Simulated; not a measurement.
# Si2Mo(110) (I4/mmm bulk, slab 7 Å thick) with one adsorbed Si per surface cell: relaxation and tunnelling images, part 2 of 4

Aim: relax Si2Mo(110) (I4/mmm bulk, slab 7 Å thick) with one adsorbed Si per surface cell, then simulate its STM images at several biases, and see how charge moves on adsorption.

DFT PBE, scalar-relativistic, plane waves, PAW.

### Step 3. Densities by energy window

The windows are in eV from the zero of bias; a denser mesh resolves them.

input.yaml reads:

```yaml
crystal:
  lattice:
    - [4.5254834, 0.0, 0.0]
    - [-2.2627417, 3.9305, 0.0]
    - [0.0, 0.0, 29.108225202]
  atoms:
    - { symbol: Si, position: [0.167, 0.334, 0.3435455075] }
    - { symbol: Si, position: [0.833, 0.666, 0.3435455075] }
    - { symbol: Mo, position: [0.5, 0.0, 0.3435455075] }
    - { symbol: Si, position: [0.667, 0.334, 0.4212809861] }
    - { symbol: Si, position: [0.333, 0.666, 0.4212809861] }
    - { symbol: Mo, position: [0.0, 0.0, 0.4212809861] }
    - { symbol: Si, position: [0.1666496028, 0.3332992056, 0.4994184634] }
    - { symbol: Si, position: [0.8330625996, 0.6661251991, 0.501166413] }
    - { symbol: Mo, position: [0.4986765708, -0.0026468584, 0.4987592465] }
    - { symbol: Si, position: [0.6492420027, 0.2984840054, 0.5779634033] }
    - { symbol: Si, position: [0.3312864857, 0.6625729713, 0.5816541666] }
    - { symbol: Mo, position: [0.0005246052, 0.0010492103, 0.5752653925] }
    - { symbol: Si, position: [0.8201300872, 0.6402601744, 0.6434811316] }
basis:
  ecutwfc: 420.0
  fft_grid_basis: typed
kpoints:
  mp_grid: { grid: [15, 15, 1] }
hamiltonian:
  xc: pbe
  pseudopotentials: { kind: paw }
scf:
  occupations: { method: gaussian, width: 0.1 }
output:
  forces: true
  eigenvalues: true
  band_densities:
    - { e_range: [-2.0, -1.0] }
    - { e_range: [-1.0, -0.5] }
    - { e_range: [-0.5, -0.25] }
    - { e_range: [-0.25, 0.0] }
    - { e_range: [0.0, 0.25] }
    - { e_range: [0.25, 0.5] }
    - { e_range: [0.5, 1.0] }
    - { e_range: [1.0, 1.5] }
  band_residual_tolerance: 1.0e-05
  write_potential: true
  elf: true
  write_density: true
  volumetric_format: npy
efield:
  axis: 3
  dipole_correction: true
  ramp_width: 0.04
checkpoint:
  read: start.run
  write: ck
  compress: false
  write_wavefunctions: false
  write_every: 100000
```

Run with:

```
$ dft run input.yaml --threads 2 --pin off --max-ram 4423MiB --backend cpu --events-out ev --progress --plain --runs-dir out
```

Log:

```text
Warning: checkpoint.read: spin treatment differs: saved collinear, current unpolarized; the saved charge density seeds this run and the saved magnetisation is not carried: this deck is unpolarised; the saved density holds an absolute magnetisation of 1.6e-5 μB; saved orbitals and DFT+U occupations are not carried; the saved PAW projector densities are carried summed over spin
Warning: RAYON_NUM_THREADS=2 ignored (pool sized by the plan → 2); use --threads N
Engine: dft, x86_64-unknown-linux-gnu
Pseudopotentials: kind: paw
Pseudopotential: Si, paw, valence charge 4, recommended cutoff 420 eV (normal), Si.paw
Pseudopotential: Mo, paw, valence charge 14, recommended cutoff 420 eV (normal), Mo.paw
Functional definition: PBE
  parameter kappa = 0.804
  parameter beta = 0.06672455060314922
  exchange = pbe_x(kappa = kappa, mu = beta*pi^2/3)
  correlation = pbe_c(beta = beta)
Crystal: 13 atoms, lattice volume = 517.760 Å³
Basis set: ecut = 420 eV, 10103 PW (Γ), exchange–correlation on 64×64×400 points (8 copies of the dense FFT grid, shifted against one another)
Bands: 59, of which v1, the nominal top of the filled ones, is band 46 counted from 1 (45 counted from 0)
Symmetry: 2 space group operations
Space group: Cm (ITA 8), of the structure as read, at distance tolerance 8.0e-5 Å
k-points: 64 of 225 (time reversal used)
Non-local potential: Si, projectors of the file, l = 0: 2, l = 1: 2, l = 2: 2
Non-local potential: Mo, projectors of the file, l = 0: 3, l = 1: 2, l = 2: 2, l = 3: 1
PAW form: soft (Blöchl's): semilocal exchange-correlation on the pseudo side does not see the compensation charge
PAW one-centre angular grid: Si, 110 points (default); XC on 64 Gauss nodes
PAW one-centre angular grid: Mo, 590 points (default); XC on 64 Gauss nodes
Initial density: read from a saved state, or passed on in memory by an earlier SCF of this step, an earlier step, the calling program or the single point that the run made first
Initial wavefunctions: pseudopotential atomic-orbital guess
Functional: x = pbe(κ = 0.804, μ = 0.2195149727645171), c = pbe(β = 0.06672455060314922)
iter 1 solved again at ethr=6.40e-7 eV; its pass at ethr=3.10e-3 eV (dr2=5.89e-4 eV) is discarded
SCF iter   1: F=—  HF=-25546.761428 eV  |F-HF|=—  |Δ(HF+E_count)|=         —  Δρ=2.11e-4  dr2=4.68e-4  ethr=6.40e-7  p=-0.068 e·Å  D=-2.37e-2 V/Å  ΔV_dip=0.69 eV  dr2_dipole=1.32e-6  V_vac-E_F(+/−)=4.67/3.98 eV  ⟨swp⟩=4.1  Hψ=34074  notcnv=0
efield: sawtooth ramp at fractional position 0.9800 (handed on by an earlier solve), width 0.0400; the density the first Hamiltonian is built on has a dipole p = -0.068 e·Å; the dipole correction subtracts the counter field D = -2.37e-2 V/Å, which shifts the + side's vacuum level by +0.69 eV against the − side's; the planar-averaged density in the ramp window peaks in size at 1.5e-7 e/Å³
preconditioner: auto → LDOS  [metal: Δε(μ)=0.058 eV  Ē_g=6.487 eV  σ=0.100 eV  W_gap=0.32  n_scr=84 (ndim 8)  ℏωp=12.6 eV  f_vac=0.576  D(μ)=3.36/eV (n_scr^D=10)  β→1.0]
SCF iter   2: F=—  HF=-25546.761360 eV  |F-HF|=—  |Δ(HF+E_count)|=   6.79e-5  Δρ=1.41e-4  dr2=3.06e-4  ethr=5.09e-7  p=-0.067 e·Å  D=-2.34e-2 V/Å  ΔV_dip=0.68 eV  dr2_dipole=1.26e-5  V_vac-E_F(+/−)=4.68/4.00 eV  ⟨swp⟩=2.2  Hψ=6213  notcnv=0
SCF iter   3: F=—  HF=-25546.761319 eV  |F-HF|=—  |Δ(HF+E_count)|=   4.04e-5  Δρ=4.99e-5  dr2=6.43e-5  ethr=3.32e-7  p=-0.067 e·Å  D=-2.33e-2 V/Å  ΔV_dip=0.68 eV  dr2_dipole=2.10e-6  V_vac-E_F(+/−)=4.67/4.00 eV  ⟨swp⟩=2.2  Hψ=5552  notcnv=0
SCF iter   4: F=—  HF=-25546.761426 eV  |F-HF|=—  |Δ(HF+E_count)|=   1.06e-4  Δρ=2.17e-5  dr2=8.33e-6  ethr=6.99e-8  p=-0.066 e·Å  D=-2.32e-2 V/Å  ΔV_dip=0.68 eV  dr2_dipole=6.38e-7  V_vac-E_F(+/−)=4.67/4.00 eV  ⟨swp⟩=2.9  Hψ=8188  notcnv=0
SCF iter   5: F=—  HF=-25546.761426 eV  |F-HF|=—  |Δ(HF+E_count)|=   3.28e-8  Δρ=1.21e-5  dr2=2.62e-6  ethr=9.05e-9  p=-0.066 e·Å  D=-2.31e-2 V/Å  ΔV_dip=0.67 eV  dr2_dipole=3.81e-8  V_vac-E_F(+/−)=4.67/4.00 eV  ⟨swp⟩=2.1  Hψ=5032  notcnv=0
SCF iter   6: F=—  HF=-25546.761426 eV  |F-HF|=—  |Δ(HF+E_count)|=   7.52e-9  Δρ=4.40e-6  dr2=3.46e-7  ethr=2.84e-9  p=-0.066 e·Å  D=-2.31e-2 V/Å  ΔV_dip=0.67 eV  dr2_dipole=3.67e-8  V_vac-E_F(+/−)=4.67/4.00 eV  ⟨swp⟩=2.1  Hψ=4941  notcnv=0
SCF iter   7: F=-25546.761426 eV  HF=-25546.761426 eV  |F-HF|=2.83e-8  |Δ(HF+E_count)|=   7.59e-8  Δρ=1.86e-6  dr2=3.65e-8  ethr=1.09e-10  p=-0.066 e·Å  D=-2.31e-2 V/Å  ΔV_dip=0.67 eV  dr2_dipole=3.75e-9  V_vac-E_F(+/−)=4.67/4.00 eV  ⟨swp⟩=31.3  Hψ=40139  notcnv=0
SCF 1 converged in 7 iterations: F = -25546.761426 eV  dr2 = 3.65e-8
WARN: The output density's exchange-correlation potential varies sharply where the density is thin. Do not read a vacuum level from v_tot or v_xc, or from such a field of the output density. On a cell that repeats whose density bears no net charge and no dipole along the vacuum's axis use v_es (v_loc + v_h of the components); under efield.dipole_correction with no amplitude use v_es + v_field, which holds any external_charges[].barrier, or the levels of the report's work_function block, which leave it out; under a non-zero efield.amplitude the vacuum is tilted and has no level; on a cell that repeats and bears such a dipole with no correction it is tilted too, and efield.dipole_correction with no amplitude gives each side of its ramp a level where efield: is served; in a cell that repeats whose density bears a net charge (total_charge, or a fill off its count) it is curved and has none; of a slab under crystal.periodic whose density bears no net charge use v_es, which has a level on each side, short of where the two are joined; of another it falls or rises all the way out and has none; of a slab beside external_charges read slab_vacuum_level instead, which it has where they leave it neutral. The grid or the basis barely resolves most such structure, and the values can differ between equally converged runs; as a rule a tighter scf.convergence.dr2_threshold does not remove it. Where the density itself ripples (under the LDA too) a higher basis.ecutwfc lessens it. The files hold the spikes' plane waves up to the density's cutoff. Files: v_tot_of_output_density and the like, and their columns of v_z.tsv (output.write_potential); v_xc_of_output_density and the like, and their columns of v_comp_z.tsv (output.write_potential_components). Measured: with its Gaussian average of σ = 0.25 Å subtracted twice, the exchange-correlation potential is over 0.1 eV at 11 of the grid points where the equally averaged density (valence and model cores) is under 1e-3 e/Å³, and 0.154 eV at the most among them, at an averaged density of 9.7e-4 e/Å³. The input density's (outcome.potential() and, of a run that writes arrays, v_tot and v_xc) is over 0.1 eV, so measured, at 14 points of its own thin density, 0.154 eV at the most. See output.write_potential in the manual, Limitations
SCF converged after 7 iterations
Free energy (F): -25546.761426 eV
Harris-Foulkes:  -25546.761426 eV  (|F-HF|=2.83e-8)
Internal energy: -25546.744674 eV  (E = F + TS)
E sigma→0 (E₀):  -25546.753050 eV
Entropy (-TS):   -0.016752 eV (-1.289 meV/atom)
Fermi energy:    2.355216 eV
Dipole field:    D = -0.023031 V/Å  (p = -0.065898 e·Å, saw-weighted, corrected)
Work function:   Φ+ = 4.6740 eV   Φ− = 4.0037 eV
Levels:          The Fermi level and band energies are counted from a zero that moves with the ramp; work functions are not
--- Per-component energies (eV) ---
  E_band       = -1362.762820
  E_kinetic    = 2151.053912
  E_local      = -99632.601686  (includes V_loc(G=0)·N_el)
  E_nonlocal   = 799.234236
  E_hartree    = 48634.715282
  E_xc         = -1240.632765
  E_vxc        = -1350.301548  (∫ρ·V_xc dr)
  E_paw        = -17419.079050  (= ΣΔE_a)
  E_vpaw       = -597.627245  (= ΣTr[D̂ρ^β])
  E_aug_tail   = 0.000189  (compensation charges beyond the density's cutoff)
  E_efield     = 0.000759  (sawtooth field / dipole correction)
  E_vefield    = -1.957839  (∫n·V_field dr)
  E_ewald      = 41160.564449
  E_smearing   = -0.016752  (= −TS)
  E_closure    = -0.000000  (closes the sum)
  Σ components = -25546.761426   (vs F -25546.761426, Δ=0.00e0)
--- Forces (eV/Å), atoms counted from 1 ---
  atom   1  Si     0.00000000    -0.26884015    -0.13451040
  atom   2  Si     0.00000000     0.26800312    -0.18351807
  atom   3  Mo     0.00000000     0.00549342     1.10500639
  atom   4  Si     0.00000000    -0.44861166    -0.29700420
  atom   5  Si     0.00000000     0.39635236    -0.34713811
  atom   6  Mo     0.00000000     0.04378023    -0.10985662
  atom   7  Si     0.00000000    -0.00897980     0.01345270
  atom   8  Si     0.00000000     0.00692651    -0.01528959
  atom   9  Mo     0.00000000     0.00959962    -0.02540078
  atom  10  Si     0.00000000     0.00228013    -0.02027384
  atom  11  Si     0.00000000     0.00054866     0.01746075
  atom  12  Mo     0.00000000    -0.00215053    -0.00313259
  atom  13  Si     0.00000000    -0.00441141     0.00016757
  max |Σ_I F_I| component: 3.68e-5 eV/Å
--- Band table (eV; the first three rows and the last of 64) ---
  k-point 0: bands = ["-58.2443", "-58.2221", "-58.1517", "-57.9847", "-32.4980", "-32.4863", "-32.4214", "-32.3929", "-32.3884", "-32.3529", "-32.3393", "-32.2873", "-32.2249", "-32.2035", "-32.1609", "-32.1171", "-10.4736", "-9.5657", "-8.2763", "-6.9745", "-4.7354", "-3.8376", "-3.4696", "-3.0446", "-3.0352", "-2.9653", "-2.6223", "-2.3839", "-2.2887", "-1.9000", "-1.7798", "-1.3304", "-1.0913", "-0.7334", "-0.3008", "-0.2095", "0.0985", "0.1461", "0.4174", "0.7277", "0.8702", "1.4431", "1.6613", "1.8921", "1.9883", "2.7127", "2.7573", "2.9650", "2.9770", "4.0852", "4.3074", "5.4748", "5.4828", "5.5330", "5.7563", "5.7829", "5.9046", "5.9940", "6.1468"]
  k-point 1: bands = ["-58.2443", "-58.2221", "-58.1516", "-57.9847", "-32.4979", "-32.4864", "-32.4214", "-32.3936", "-32.3885", "-32.3533", "-32.3394", "-32.2873", "-32.2254", "-32.2036", "-32.1610", "-32.1175", "-10.4276", "-9.5230", "-8.2384", "-6.9423", "-4.7694", "-3.8064", "-3.7146", "-3.4189", "-3.2914", "-3.0084", "-2.7937", "-2.1207", "-1.9718", "-1.8807", "-1.4447", "-1.2610", "-0.8753", "-0.7160", "-0.3052", "-0.1806", "0.1138", "0.1555", "0.3671", "0.7389", "0.8418", "1.3672", "1.5958", "1.9041", "1.9215", "2.6188", "2.7221", "2.8309", "2.9039", "4.1363", "4.2943", "5.0031", "5.2936", "5.3047", "5.6941", "5.7115", "5.7559", "5.9249", "6.0758"]
  k-point 2: bands = ["-58.2442", "-58.2221", "-58.1516", "-57.9847", "-32.4976", "-32.4868", "-32.4214", "-32.3954", "-32.3888", "-32.3543", "-32.3394", "-32.2876", "-32.2267", "-32.2039", "-32.1613", "-32.1184", "-10.2912", "-9.3965", "-8.1266", "-6.8494", "-4.8787", "-4.2419", "-3.9643", "-3.7599", "-3.7149", "-3.1917", "-2.9305", "-1.8944", "-1.8263", "-1.3462", "-1.0335", "-0.8617", "-0.6728", "-0.4138", "-0.3090", "-0.0873", "0.0968", "0.1890", "0.2120", "0.7549", "0.7562", "1.1718", "1.4817", "1.7462", "1.9622", "2.3194", "2.5990", "2.7049", "2.7191", "4.0166", "4.2603", "4.5447", "4.9638", "4.9787", "5.1931", "5.4496", "5.5210", "5.8017", "6.0681"]
  k-point 63: bands = ["-58.2385", "-58.2261", "-58.1523", "-57.9849", "-32.5271", "-32.5138", "-32.4208", "-32.3976", "-32.3911", "-32.3599", "-32.3259", "-32.2798", "-32.2300", "-32.1961", "-32.1618", "-32.1178", "-8.8932", "-8.0448", "-7.2227", "-6.8862", "-6.4381", "-5.9262", "-5.5009", "-4.5028", "-3.5368", "-3.3951", "-2.8544", "-2.5251", "-2.1565", "-1.5571", "-1.0631", "-0.8324", "-0.5837", "-0.1875", "-0.0094", "0.0968", "0.1804", "0.2848", "0.3564", "0.4158", "0.5609", "1.0754", "1.4576", "1.6737", "1.8996", "1.9728", "2.8545", "3.0359", "3.3516", "3.7760", "4.3388", "4.4239", "4.8285", "5.0091", "5.3189", "5.4329", "5.7184", "6.0724", "6.1574"]
--- Band densities, each state counted as filled ---
  window                                       electrons  max residual (eV)  cut levels
  e_range: [-2, -1]                            10.497778             3.5e-9           0
  e_range: [-1, -0.5]                           3.324444             3.2e-9           0
  e_range: [-0.5, -0.25]                        2.186667             3.4e-9           0
  e_range: [-0.25, 0]                           0.800000             4.1e-9           0
  e_range: [0, 0.25]                            1.706667             4.6e-6           0
  e_range: [0.25, 0.5]                          1.511111             3.4e-6           0
  e_range: [0.5, 1]                             1.937778             3.5e-6           0
  e_range: [1, 1.5]                             2.577778             3.5e-6           0
```

Wall time 52 s (2 threads of AMD EPYC 9R45 (Zen 5), shared host); peak memory 1.6 GiB.

From the log: work function 4.67 eV (top face), 4.00 eV (bottom face); dipole along +c -0.066 e·Å per cell.

band_densities.tsv:

```
# window	n_electrons	max_residual_ev	n_cut_levels
# fermi_ev = 2.355216
# range_zeros_ev = 2.355216
# range_zeros_ev: from where a range's energies are measured, in spin up and in spin down where the run solves two channels
e_range_-2_-1	10.497778	3.532e-9	0
e_range_-1_-0.5	3.324444	3.188e-9	0
e_range_-0.5_-0.25	2.186667	3.423e-9	0
e_range_-0.25_0	0.800000	4.097e-9	0
e_range_0_0.25	1.706667	4.563e-6	0
e_range_0.25_0.5	1.511111	3.407e-6	0
e_range_0.5_1	1.937778	3.535e-6	0
e_range_1_1.5	2.577778	3.534e-6	0
```

### Step 4. Simulated images

The STM signal is simulated in the Tersoff–Hamann approximation, with heights counted from the topmost nucleus.

Images at several biases, each described by its contrast.

| bias | set point (e/Å³) | corrugation | brightest over |
| --- | --- | --- | --- |
| −2.00 V | 6.5 × 10⁻⁵ | 59 pm | adsorbed Si atom |
| −1.00 V | 3.2 × 10⁻⁵ | 57 pm | adsorbed Si atom |
| −0.50 V | 1.4 × 10⁻⁵ | 65 pm | adsorbed Si atom |
| −0.25 V | 7.5 × 10⁻⁶ | 60 pm | adsorbed Si atom |
| +0.25 V | 2.6 × 10⁻⁵ | 62 pm | adsorbed Si atom |
| +0.50 V | 4.2 × 10⁻⁵ | 68 pm | adsorbed Si atom |
| +1.00 V | 6.0 × 10⁻⁵ | 70 pm | adsorbed Si atom |
| +1.50 V | 1.1 × 10⁻⁴ | 53 pm | adsorbed Si atom |

The slab has states at the Fermi level, though not all of them need reach the top face. Its work function (top face) is 4.67 eV.

Constant-current image at a set point of 7.3 × 10⁻⁷ e/Å³, bias −0.25 V (filled states), over one surface cell. Columns run along a, rows up along b; exposed atoms at Si (0.82, 0.64), Si (0.33, 0.66), Si (0.65, 0.30), Mo (0.00, 0.00), Si (0.17, 0.33), Mo (0.50, 1.00).

Ten even steps from '0' (0.00 pm) to '9' (33.82 pm):
```
4443333322222233333444
5554433322222333445555
6655443332233344556666
7766544333344566778888
8766544333445667888988
8766543333456678899998
8765443334456788999998
7654333334567899999998
6543322334567899999987
5432222234567899999876
4322112234567888888765
2100001234566777766543
1000001234556666655432
0000001234455555544321
0000011233444544433211
1111112223333333222111
2222222222333322222222
3333322222222222223333
```

The brightest spots lie over the adsorbed Si atom; the darkest points are over the Si atoms about 2.4 Å below the slab's top atoms. The corrugation is 34 pm at a mean tip height of 4.5 Å.

Constant-current image at a set point of 7.7 × 10⁻⁵ e/Å³, bias +0.25 V (empty states), over one surface cell. Columns run along a, rows up along b; exposed atoms at Si (0.82, 0.64), Si (0.33, 0.66), Si (0.65, 0.30), Mo (0.00, 0.00), Si (0.17, 0.33), Mo (0.50, 1.00).

Ten even steps from '0' (0.00 pm) to '9' (92.41 pm):
```
6665544332222334455666
7766554433233445566777
7776654433334456677788
8877655433455677889999
9877654444456778999999
9877654444567789999999
8876554445567889999999
8765443445678899999998
7654433445678899999988
6544333445678899999887
5433223345677888888776
3210012345667777776654
2100012345566666665543
1000012334555665554332
0000012234445554443221
2222222333333333332222
4443333333333333333334
5554443332222233344455
```

The brightest spots lie over the adsorbed Si atom; the darkest points are over the Si atoms about 2.4 Å below the slab's top atoms. The corrugation is 92 pm at a mean tip height of 2.9 Å.

### Step 5. More from the same densities

Decay of the current with height.

Near 4 Å the plane average falls as exp(−2.26 z/Å), a factor of 9.6 per ångström, which gives an apparent barrier of 4.9 eV (0.952 eV Å² times the slope squared). The vacuum level lies 4.67 eV above zero bias. 

Shares of each window's states by atomic plane (%), top plane first:

| window (eV) | states | 1 Si | 2 Si2Mo | 3 Si2Mo | 4 Si2Mo | 5 Si2Mo |
| --- | --- | --- | --- | --- | --- | --- |
| -2 to -1 | 10.50 | 8 | 26 | 20 | 21 | 25 |
| -1 to -0.5 | 3.32 | 13 | 26 | 17 | 16 | 28 |
| -0.5 to -0.25 | 2.19 | 13 | 22 | 17 | 17 | 32 |
| -0.25 to +0 | 0.80 | 14 | 19 | 13 | 12 | 42 |
| +0 to +0.25 | 1.71 | 13 | 20 | 11 | 11 | 45 |
| +0.25 to +0.5 | 1.51 | 13 | 17 | 11 | 14 | 45 |
| +0.5 to +1 | 1.94 | 11 | 17 | 13 | 17 | 42 |
| +1 to +1.5 | 2.58 | 18 | 23 | 19 | 18 | 21 |

[end of part 2 of 4]
